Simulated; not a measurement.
**GaN: Sb on a Ga site**

Aim: put Sb on a Ga site into a supercell of GaN (P6_3mc host), relax it, and see where its spin, its levels and any extra charge sit.

The COD entry's cell or inner coordinates are ideal or old and differ from later refinements, so a difference from it is no clean test against experiment.

Method: DFT PBE, scalar-relativistic, plane waves, PAW.

### 1 The structure to begin with

Symmetry: P6_3mc, No. 186, hexagonal system. The conventional cell has a = 3.180 Å, b = 3.180 Å, c = 5.166 Å, α = 90.00°, β = 90.00°, γ = 120.00°. Ga (site symmetry 3m) has 4 N at 1.94 to 1.95 Å in its first shell of neighbours. N (site symmetry 3m) has 4 Ga at 1.94 to 1.95 Å in its first shell of neighbours.

Coordinates:

```cif
data_structure
_symmetry_space_group_name_H-M 'P 1'
_symmetry_Int_Tables_number 1
_cell_length_a 7.5515
_cell_length_b 7.5515
_cell_length_c 10.8489
_cell_angle_alpha 109.011
_cell_angle_beta 109.011
_cell_angle_gamma 93.669
_cell_volume 542.90
loop_
_atom_site_label
_atom_site_type_symbol
_atom_site_fract_x
_atom_site_fract_y
_atom_site_fract_z
_atom_site_occupancy
Ga1 Ga 0.83333 0.16667 0.00000 1
Ga2 Ga 0.33333 0.66667 0.00000 1
Ga3 Ga 0.16667 0.00000 0.16667 1
Ga4 Ga 0.66667 0.50000 0.16667 1
Ga5 Ga 0.50000 0.83333 0.33333 1
Ga6 Ga 0.00000 0.33333 0.33333 1
Ga7 Ga 0.83333 0.66667 0.50000 1
Ga8 Ga 0.33333 0.16667 0.50000 1
Ga9 Ga 0.16667 0.50000 0.66667 1
Ga10 Ga 0.66667 0.00000 0.66667 1
Ga11 Ga 0.50000 0.33333 0.83333 1
Ga12 Ga 0.00000 0.83333 0.83333 1
Ga13 Ga 0.41667 0.08333 0.00000 1
Ga14 Ga 0.91667 0.58333 0.00000 1
Ga15 Ga 0.75000 0.91667 0.16667 1
Ga16 Ga 0.25000 0.41667 0.16667 1
Ga17 Ga 0.08333 0.75000 0.33333 1
Ga18 Ga 0.58333 0.25000 0.33333 1
Ga19 Ga 0.41667 0.58333 0.50000 1
Ga20 Ga 0.91667 0.08333 0.50000 1
Ga21 Ga 0.75000 0.41667 0.66667 1
Ga22 Ga 0.25000 0.91667 0.66667 1
Ga23 Ga 0.08333 0.25000 0.83333 1
Ga24 Ga 0.58333 0.75000 0.83333 1
N1 N 0.02083 0.35417 0.00000 1
N2 N 0.52083 0.85417 0.00000 1
N3 N 0.35417 0.18750 0.16667 1
N4 N 0.85417 0.68750 0.16667 1
N5 N 0.68750 0.02083 0.33333 1
N6 N 0.18750 0.52083 0.33333 1
N7 N 0.02083 0.85417 0.50000 1
N8 N 0.52083 0.35417 0.50000 1
N9 N 0.35417 0.68750 0.66667 1
N10 N 0.85417 0.18750 0.66667 1
N11 N 0.68750 0.52083 0.83333 1
N12 N 0.18750 0.02083 0.83333 1
N13 N 0.60417 0.27083 0.00000 1
N14 N 0.10417 0.77083 0.00000 1
N15 N 0.93750 0.10417 0.16667 1
N16 N 0.43750 0.60417 0.16667 1
N17 N 0.27083 0.93750 0.33333 1
N18 N 0.77083 0.43750 0.33333 1
N19 N 0.60417 0.77083 0.50000 1
N20 N 0.10417 0.27083 0.50000 1
N21 N 0.93750 0.60417 0.66667 1
N22 N 0.43750 0.10417 0.66667 1
N23 N 0.27083 0.43750 0.83333 1
N24 N 0.77083 0.93750 0.83333 1
```

The runs take a perfect supercell of 48 atoms; the defect goes to fractional position (0.833, 0.167, 0.000).

### 2 The perfect supercell

input.yaml

```yaml
crystal:
  lattice:
    - [-4.77, 2.753961, 5.166]
    - [4.77, -2.753961, 5.166]
    - [4.77, 8.261882, -5.166]
  atoms:
    - { symbol: Ga, position: [0.833333, 0.166667, 0.0] }
    - { symbol: Ga, position: [0.333333, 0.666667, 0.0] }
    - { symbol: Ga, position: [0.166666, 0.0, 0.166667] }
    - { symbol: Ga, position: [0.666666, 0.5, 0.166667] }
    - { symbol: Ga, position: [0.5, 0.833334, 0.333333] }
    - { symbol: Ga, position: [0.0, 0.333334, 0.333333] }
    - { symbol: Ga, position: [0.833333, 0.666667, 0.5] }
    - { symbol: Ga, position: [0.333333, 0.166667, 0.5] }
    - { symbol: Ga, position: [0.166666, 0.5, 0.666667] }
    - { symbol: Ga, position: [0.666666, 0.0, 0.666667] }
    - { symbol: Ga, position: [0.5, 0.333334, 0.833333] }
    - { symbol: Ga, position: [0.0, 0.833334, 0.833333] }
    - { symbol: Ga, position: [0.416667, 0.083333, 0.0] }
    - { symbol: Ga, position: [0.916667, 0.583333, 0.0] }
    - { symbol: Ga, position: [0.75, 0.916666, 0.166667] }
    - { symbol: Ga, position: [0.25, 0.416666, 0.166667] }
    - { symbol: Ga, position: [0.083334, 0.75, 0.333333] }
    - { symbol: Ga, position: [0.583334, 0.25, 0.333333] }
    - { symbol: Ga, position: [0.416667, 0.583333, 0.5] }
    - { symbol: Ga, position: [0.916667, 0.083333, 0.5] }
    - { symbol: Ga, position: [0.75, 0.416666, 0.666667] }
    - { symbol: Ga, position: [0.25, 0.916666, 0.666667] }
    - { symbol: Ga, position: [0.083334, 0.25, 0.833333] }
    - { symbol: Ga, position: [0.583334, 0.75, 0.833333] }
    - { symbol: "N", position: [0.020833, 0.354167, 0.0] }
    - { symbol: "N", position: [0.520833, 0.854167, 0.0] }
    - { symbol: "N", position: [0.354166, 0.1875, 0.166667] }
    - { symbol: "N", position: [0.854166, 0.6875, 0.166667] }
    - { symbol: "N", position: [0.6875, 0.020834, 0.333333] }
    - { symbol: "N", position: [0.1875, 0.520834, 0.333333] }
    - { symbol: "N", position: [0.020833, 0.854167, 0.5] }
    - { symbol: "N", position: [0.520833, 0.354167, 0.5] }
    - { symbol: "N", position: [0.354166, 0.6875, 0.666667] }
    - { symbol: "N", position: [0.854166, 0.1875, 0.666667] }
    - { symbol: "N", position: [0.6875, 0.520834, 0.833333] }
    - { symbol: "N", position: [0.1875, 0.020834, 0.833333] }
    - { symbol: "N", position: [0.604167, 0.270833, 0.0] }
    - { symbol: "N", position: [0.104167, 0.770833, 0.0] }
    - { symbol: "N", position: [0.9375, 0.104166, 0.166667] }
    - { symbol: "N", position: [0.4375, 0.604166, 0.166667] }
    - { symbol: "N", position: [0.270834, 0.9375, 0.333333] }
    - { symbol: "N", position: [0.770834, 0.4375, 0.333333] }
    - { symbol: "N", position: [0.604167, 0.770833, 0.5] }
    - { symbol: "N", position: [0.104167, 0.270833, 0.5] }
    - { symbol: "N", position: [0.9375, 0.604166, 0.666667] }
    - { symbol: "N", position: [0.4375, 0.104166, 0.666667] }
    - { symbol: "N", position: [0.270834, 0.4375, 0.833333] }
    - { symbol: "N", position: [0.770834, 0.9375, 0.833333] }
basis:
  ecutwfc: 420
  fft_grid_basis: typed
kpoints:
  mp_grid: { grid: [2, 2, 2] }
hamiltonian:
  xc: pbe
  pseudopotentials: { kind: paw }
scf:
  occupations: { method: gaussian, width: 0.05 }
output:
  forces: true
  stress: false
  eigenvalues: true
  bader: false
  write_density: true
  volumetric_format: npy
```

On the command line:

```sh
> dft run input.yaml --threads 8 --pin off --max-ram 16384MiB --backend cpu --events-out ev --progress --plain --runs-dir out
```

Output (excerpt; [...] marks lines left out):

```text
Warning: the atoms were moved onto the symmetric positions of the space group found under crystal.symmetry.tolerance 1.0e-5 (fractional; no operation is sought that the atoms, as they stand in a round, miss by more than twice it, and no atom is moved by as much as it), and the run uses [...]
Warning: RAYON_NUM_THREADS=8 ignored (pool sized by the plan → 8); use --threads N
[...]
Pseudopotentials: kind: paw
Pseudopotential: Ga, paw, valence charge 13, recommended cutoff 420 eV (normal), Ga.paw
Pseudopotential: N, paw, valence charge 5, recommended cutoff 420 eV (normal), N.paw
Functional definition: PBE
[...]
Crystal: 48 atoms, lattice volume = 542.901 Å³
Basis set: ecut = 420 eV, 10589 PW (Γ), exchange–correlation on 108×108×150 points (8 copies of the dense FFT grid, shifted against one another)
[...]
SCF iter   1: F=—  HF=-100029.517958 eV  |F-HF|=—  |Δ(HF+E_count)|=         —  Δρ=8.18e-4  dr2=1.87e-3  ethr=1.77e-3  ⟨swp⟩=5.8  Hψ=4628  notcnv=0  defer=34
[...]
SCF iter   6: F=-100029.524318 eV  HF=-100029.524318 eV  |F-HF|=4.67e-8  |Δ(HF+E_count)|=   2.52e-6  Δρ=3.86e-6  dr2=5.75e-8  ethr=2.31e-11  ⟨swp⟩=7.4  Hψ=5433  notcnv=0
[...]
SCF converged after 6 iterations
Free energy (F): -100029.524318 eV
[...]
E sigma→0 (E₀):  -100029.524318 eV
Fermi energy:    10.835394 eV
[...]
--- Forces (eV/Å), atoms counted from 1 ---
  atom   1  Ga     0.00134695    -0.00077766    -0.13712263
  atom   2  Ga     0.00134695    -0.00077766    -0.13712263
  atom   3  Ga     0.00134695    -0.00077766    -0.13712263
  atom   4  Ga     0.00134695    -0.00077766    -0.13712263
  atom   5  Ga     0.00134695    -0.00077766    -0.13712263
  atom   6  Ga     0.00134695    -0.00077766    -0.13712263
  atom   7  Ga     0.00134695    -0.00077766    -0.13712263
  atom   8  Ga     0.00134695    -0.00077766    -0.13712263
[...]
--- Band table (eV; the first three rows and the last of 5) ---
[...]
```

It took 7 s on 8 threads of Intel Xeon Platinum 8259CL at 2.50GHz (Skylake/Cascade Lake), shared host; peak memory 3.4 GiB.

### 3 Relaxing the defect cell

Atoms within 3.2 Å of the site are nudged at random by about 0.03 Å, and the nearest get small starting moments, so that symmetry and spin can break.

input.yaml

```yaml
crystal:
  lattice:
    - [-4.77, 2.753961, 5.166]
    - [4.77, -2.753961, 5.166]
    - [4.77, 8.261882, -5.166]
  atoms:
    - { symbol: Sb, position: [0.8297264115, 0.1651617033, -0.0012714872], spin: 0.5 }
    - { symbol: Ga, position: [0.333333, 0.666667, 0.0] }
    - { symbol: Ga, position: [0.1713926036, -0.0100816426, 0.1641060246] }
    - { symbol: Ga, position: [0.6637437319, 0.5037943188, 0.1652665422] }
    - { symbol: Ga, position: [0.5, 0.833334, 0.333333] }
    - { symbol: Ga, position: [-0.0035358563, 0.3304334426, 0.3381424209] }
    - { symbol: Ga, position: [0.833333, 0.666667, 0.5] }
    - { symbol: Ga, position: [0.333333, 0.166667, 0.5] }
    - { symbol: Ga, position: [0.166666, 0.5, 0.666667] }
    - { symbol: Ga, position: [0.6628573033, 0.0010743996, 0.6680747286] }
    - { symbol: Ga, position: [0.5044855299, 0.3293222078, 0.8300836112] }
    - { symbol: Ga, position: [0.0023699803, 0.831021045, 0.8309120635] }
    - { symbol: Ga, position: [0.4126829763, 0.0846026441, 0.0025175634] }
    - { symbol: Ga, position: [0.9198945363, 0.5821495439, 0.0041139365] }
    - { symbol: Ga, position: [0.7514679317, 0.9138768141, 0.1646339232] }
    - { symbol: Ga, position: [0.2529040777, 0.429249962, 0.1703174779] }
    - { symbol: Ga, position: [0.083334, 0.75, 0.333333] }
    - { symbol: Ga, position: [0.583334, 0.25, 0.333333] }
    - { symbol: Ga, position: [0.416667, 0.583333, 0.5] }
    - { symbol: Ga, position: [0.916667, 0.083333, 0.5] }
    - { symbol: Ga, position: [0.75, 0.416666, 0.666667] }
    - { symbol: Ga, position: [0.25, 0.916666, 0.666667] }
    - { symbol: Ga, position: [0.0874358302, 0.2470783039, 0.837233781] }
    - { symbol: Ga, position: [0.5852882895, 0.7475416793, 0.8373406894] }
    - { symbol: "N", position: [0.0223536874, 0.3481331502, -0.0064622769], spin: 0.5 }
    - { symbol: "N", position: [0.520833, 0.854167, 0.0] }
    - { symbol: "N", position: [0.354166, 0.1875, 0.166667] }
    - { symbol: "N", position: [0.854166, 0.6875, 0.166667] }
    - { symbol: "N", position: [0.6875, 0.020834, 0.333333] }
    - { symbol: "N", position: [0.1875, 0.520834, 0.333333] }
    - { symbol: "N", position: [0.020833, 0.854167, 0.5] }
    - { symbol: "N", position: [0.520833, 0.354167, 0.5] }
    - { symbol: "N", position: [0.354166, 0.6875, 0.666667] }
    - { symbol: "N", position: [0.854166, 0.1875, 0.666667] }
    - { symbol: "N", position: [0.6875, 0.520834, 0.833333] }
    - { symbol: "N", position: [0.1875, 0.020834, 0.833333] }
    - { symbol: "N", position: [0.6036715584, 0.2632959973, -0.0001348098], spin: 0.5 }
    - { symbol: "N", position: [0.104167, 0.770833, 0.0] }
    - { symbol: "N", position: [0.9327776965, 0.0994255206, 0.1634582953], spin: 0.5 }
    - { symbol: "N", position: [0.4375, 0.604166, 0.166667] }
    - { symbol: "N", position: [0.270834, 0.9375, 0.333333] }
    - { symbol: "N", position: [0.770834, 0.4375, 0.333333] }
    - { symbol: "N", position: [0.604167, 0.770833, 0.5] }
    - { symbol: "N", position: [0.104167, 0.270833, 0.5] }
    - { symbol: "N", position: [0.9375, 0.604166, 0.666667] }
    - { symbol: "N", position: [0.4375, 0.104166, 0.666667] }
    - { symbol: "N", position: [0.270834, 0.4375, 0.833333] }
    - { symbol: "N", position: [0.7756730928, 0.9364256184, 0.8372915671], spin: 0.5 }
magnetization:
  spin_polarized: true
basis:
  ecutwfc: 420
  fft_grid_basis: typed
kpoints:
  mp_grid: { grid: [2, 2, 2] }
hamiltonian:
  xc: pbe
  pseudopotentials: { kind: paw }
scf:
  occupations: { method: gaussian, width: 0.05 }
output:
  forces: true
  stress: false
  eigenvalues: false
  bader: false
  write_density: false
  volumetric_format: npy
  populations: true
relax:
  adjacent_minimum: "off"
  max_steps: 30
  f_tol: 0.05
```

On the command line:

```sh
> dft run input.yaml --threads 8 --pin off --max-ram 16384MiB --backend cpu --events-out ev --progress --plain --runs-dir out
```

Output:

```text
settings of this run that can trade accuracy for cost: output.eigenvalues: false. Do not mix this run's numbers with those of runs without the same settings; the input reference describes each key
Warning: RAYON_NUM_THREADS=8 ignored (pool sized by the plan → 8); use --threads N
Engine: dft, x86_64-unknown-linux-gnu
[... 1 set-up line as earlier in the session ...]
Pseudopotential: Sb, paw, valence charge 15, recommended cutoff 420 eV (normal), Sb.paw
[... 3 set-up lines as earlier in the session ...]
  parameter kappa = 0.804
  parameter beta = 0.06672455060314922
  exchange = pbe_x(kappa = kappa, mu = beta*pi^2/3)
  correlation = pbe_c(beta = beta)
Crystal: 48 atoms, lattice volume = 542.901 Å³
Basis set: ecut = 420 eV, 10589 PW (Γ), exchange–correlation on 108×108×150 points (8 copies of the dense FFT grid, shifted against one another)
Bands: 267, of which v1, the nominal top of the filled ones, is band 217 counted from 1 (216 counted from 0)
Symmetry: 1 space group operations
Space group: P1 (ITA 1), of the structure as read, at distance tolerance 8.2e-5 Å
Magnetic group: BNS 1.1 (UNI 1), of the structure as read, at distance tolerance 8.2e-5 Å
k-points: 8
Non-local potential: Sb, projectors of the file, l = 0: 2, l = 1: 2, l = 2: 2, l = 3: 2
Non-local potential: Ga, projectors of the file, l = 0: 2, l = 1: 2, l = 2: 3, l = 3: 1
Non-local potential: N, projectors of the file, l = 0: 2, l = 1: 2, l = 2: 1
PAW form: soft (Blöchl's): semilocal exchange-correlation on the pseudo side does not see the compensation charge
PAW one-centre angular grid: Sb, 590 points (default); XC on 64 Gauss nodes
PAW one-centre angular grid: Ga, 590 points (default); XC on 64 Gauss nodes
PAW one-centre angular grid: N, 110 points (default); XC on 64 Gauss nodes
Initial density: superposition of atomic densities (chi_scale 0.1, normalization cell, long waves kept (reshape's long-wave potential 0.10 eV rms))
Starting moments: Σ|m| = 2.5 μB on 5 of 48 sites
Initial wavefunctions: pseudopotential atomic-orbital guess
Functional: x = pbe(κ = 0.804, μ = 0.2195149727645171), c = pbe(β = 0.06672455060314922)
SCF iter   1: F=—  HF=-102741.989944 eV  |F-HF|=—  |Δ(HF+E_count)|=         —  Δρ=5.72e-2 (↑5.35e-2 ↓5.72e-2)  dr2=6.74e1  dr2_m=5.78e-1  M=0.234 μB ∫|m|=0.530 μB  β_m=0.30  ethr=3.10e-3  ⟨swp⟩=6.0  Hψ=14456  notcnv=0  defer=22
preconditioner: auto → Kerker (q_TF=auto, 2.628 Å⁻¹)  [metal: Δε(μ)=0.025 eV  Ē_g=17.329 eV  σ=0.050 eV  W_gap=0.27  n_scr=166 (ndim 8)  ℏωp=33.2 eV  f_vac=0.000  D(μ)=7.35/eV (n_scr^D=32)]
spin=Collinear: Kerker preconditioning applied to the charge; magnetization (m = ρ↑ − ρ↓) channel mixes plain (no charge-response kernel on spin).
SCF iter   2: F=—  HF=-102730.385897 eV  |F-HF|=—  |Δ(HF+E_count)|=    1.16e1  Δρ=3.55e-2 (↑3.32e-2 ↓3.55e-2)  dr2=2.66e1  dr2_m=3.08e-1  M=0.186 μB ∫|m|=0.432 μB  β_m=0.30  ethr=3.10e-3  ⟨swp⟩=2.0  Hψ=5980  notcnv=0  defer=696
SCF iter   3: F=—  HF=-102724.242921 eV  |F-HF|=—  |Δ(HF+E_count)|=    6.14e0  Δρ=1.57e-2 (↑1.57e-2 ↓1.53e-2)  dr2=3.45e0  dr2_m=1.51e-1  M=0.242 μB ∫|m|=0.403 μB  β_m=0.30  ethr=3.10e-3  ⟨swp⟩=3.7  Hψ=8945  notcnv=0  defer=702
SCF iter   4: F=—  HF=-102723.726587 eV  |F-HF|=—  |Δ(HF+E_count)|=   5.16e-1  Δρ=6.15e-3 (↑6.15e-3 ↓4.69e-3)  dr2=5.11e-1  dr2_m=8.09e-2  M=0.226 μB ∫|m|=0.361 μB  β_m=0.30  ethr=7.94e-4  ⟨swp⟩=2.5  Hψ=4838  notcnv=0  defer=693
SCF iter   5: F=—  HF=-102723.763920 eV  |F-HF|=—  |Δ(HF+E_count)|=   3.73e-2  Δρ=4.80e-3 (↑4.80e-3 ↓4.14e-3)  dr2=2.82e-1  dr2_m=4.51e-2  M=0.217 μB ∫|m|=0.323 μB  β_m=0.30  ethr=1.18e-4  ⟨swp⟩=2.2  Hψ=4034  notcnv=0  defer=688
SCF iter   6: F=—  HF=-102723.805655 eV  |F-HF|=—  |Δ(HF+E_count)|=   4.17e-2  Δρ=2.89e-3 (↑2.03e-3 ↓2.89e-3)  dr2=5.28e-2  dr2_m=2.51e-2  M=0.211 μB ∫|m|=0.297 μB  β_m=0.30  ethr=6.51e-5  ⟨swp⟩=2.9  Hψ=4755  notcnv=0  defer=688
[... 121 lines left out ...]
    - { symbol: Ga, position: [0.415890322385551, 0.5808980965397225, 0.4999749510753493] }
    - { symbol: Ga, position: [0.9160436874101303, 0.08104552499323617, 0.5002604626135967] }
    - { symbol: Ga, position: [0.7496665711688605, 0.41374598105642785, 0.6673387294047365] }
    - { symbol: Ga, position: [0.2482204897757491, 0.9147669941999929, 0.6652685097662139] }
    - { symbol: Ga, position: [0.0921223234029449, 0.25407870892208256, 0.8281787565989636] }
    - { symbol: Ga, position: [0.5686651355856566, 0.7357817712144066, 0.8334683107712666] }
    - { symbol: N, position: [0.09663855136189764, 0.4289369488215482, 0.00012128989305429383] }
    - { symbol: N, position: [0.5101056812660427, 0.8443359387917662, 0.00011392332678195061] }
    - { symbol: N, position: [0.35282170273108554, 0.1906170441136275, 0.17054680982098436] }
    - { symbol: N, position: [0.8560034959084029, 0.682168434157957, 0.16537781491781212] }
    - { symbol: N, position: [0.687323040193276, 0.02348144035479996, 0.3366841808594366] }
    - { symbol: N, position: [0.18685684924432142, 0.5176460167755809, 0.3326179459131964] }
    - { symbol: N, position: [0.019795330547690032, 0.8523931079834255, 0.4988037609331989] }
    - { symbol: N, position: [0.5210967800495884, 0.3536975740748982, 0.5014272715182899] }
    - { symbol: N, position: [0.350743936364767, 0.6869294398516067, 0.6635525715741001] }
    - { symbol: N, position: [0.8543606542966482, 0.18514414868904303, 0.6676177055689263] }
    - { symbol: N, position: [0.6907338569951624, 0.5169059163860361, 0.8348439658041316] }
    - { symbol: N, position: [0.18238060734113243, 0.020192273900183078, 0.8296835932400461] }
    - { symbol: N, position: [0.5847893970825787, 0.2639067943032098, 0.00012301422965416142] }
    - { symbol: N, position: [0.10315384366628472, 0.7916026837866645, 0.0001031629301031789] }
    - { symbol: N, position: [0.9299629380188053, 0.09197588668442991, 0.17436773716681558] }
    - { symbol: N, position: [0.4567143355232292, 0.6144990859157184, 0.17732496874639755] }
    - { symbol: N, position: [0.2714464266792104, 0.9358499357225147, 0.33496996083741887] }
    - { symbol: N, position: [0.7729276251730619, 0.4353395587417843, 0.33450567658597463] }
    - { symbol: N, position: [0.6051747731767549, 0.7684279719077916, 0.5010519483284571] }
    - { symbol: N, position: [0.10425248783537697, 0.2674986621746409, 0.49919001212698866] }
    - { symbol: N, position: [0.9365817573008424, 0.6009885737921878, 0.6652612144830479] }
    - { symbol: N, position: [0.43854660825369796, 0.10096467434273229, 0.6657330512123367] }
    - { symbol: N, position: [0.2795156397533654, 0.43731119222081993, 0.8229239187279618] }
    - { symbol: N, position: [0.75571077049037, 0.9177329398244582, 0.8258690380703594] }
--- Löwdin populations: 48 sites ---
  site symbol       q [e]    m [muB]
     0     Sb     13.6517    -0.0000
     1     Ga     12.2082     0.0000
     2     Ga     12.2490    -0.0000
     3     Ga     12.2513    -0.0000
     4     Ga     12.2263     0.0000
     5     Ga     12.2492    -0.0000
     6     Ga     12.2212    -0.0000
     7     Ga     12.2211    -0.0000
     8     Ga     12.2263     0.0000
     9     Ga     12.2492    -0.0000
    10     Ga     12.2513    -0.0000
    11     Ga     12.2489    -0.0000
    12     Ga     12.2359    -0.0000
    13     Ga     12.2600     0.0000
    14     Ga     12.2355    -0.0000
    15     Ga     12.2609     0.0000
    16     Ga     12.2211    -0.0000
    17     Ga     12.2217     0.0000
    18     Ga     12.2214     0.0000
    19     Ga     12.2214     0.0000
    20     Ga     12.2211    -0.0000
    21     Ga     12.2217     0.0000
    22     Ga     12.2609     0.0000
    23     Ga     12.2355    -0.0000
    24      N      5.7914    -0.0000
    25      N      5.7441    -0.0000
    26      N      5.7404     0.0000
    27      N      5.7407     0.0000
    28      N      5.7441    -0.0000
    29      N      5.7372     0.0000
    30      N      5.7399    -0.0000
    31      N      5.7399     0.0000
    32      N      5.7441    -0.0000
    33      N      5.7372     0.0000
    34      N      5.7407     0.0000
    35      N      5.7404     0.0000
    36      N      5.7731     0.0000
    37      N      5.7554    -0.0000
    38      N      5.7776     0.0000
    39      N      5.7526    -0.0000
    40      N      5.7390     0.0000
    41      N      5.7433    -0.0000
    42      N      5.7415     0.0000
    43      N      5.7415     0.0000
    44      N      5.7390     0.0000
    45      N      5.7434    -0.0000
    46      N      5.7526    -0.0000
    47      N      5.7775     0.0000
  spilling = 0.002194 (of n_electrons = 434.000000)
settings of this run that can trade accuracy for cost: output.eigenvalues: false. Do not mix this run's numbers with those of runs without the same settings; the input reference describes each key
```

It took 4.1 min on 8 threads of Intel Xeon Platinum 8259CL at 2.50GHz (Skylake/Cascade Lake), shared host; peak memory 5.7 GiB.

```
step  energy from step 1 (eV)  largest force component (eV/Å)
   1                    0.000                           3.412
   2                   -1.422                           1.993
   3                   -2.240                           0.407
   4                   -2.271                           0.390
   5                   -2.290                           0.091
   6                   -2.293                           0.051
   7                   -2.301                           0.156
   8                   -2.313                           0.177
   9                   -2.283                           0.576
  10                   -2.288                           0.496
  11                   -2.324                           0.069
  12                   -2.327                           0.015
```

(Continued in part 2 of 4.)
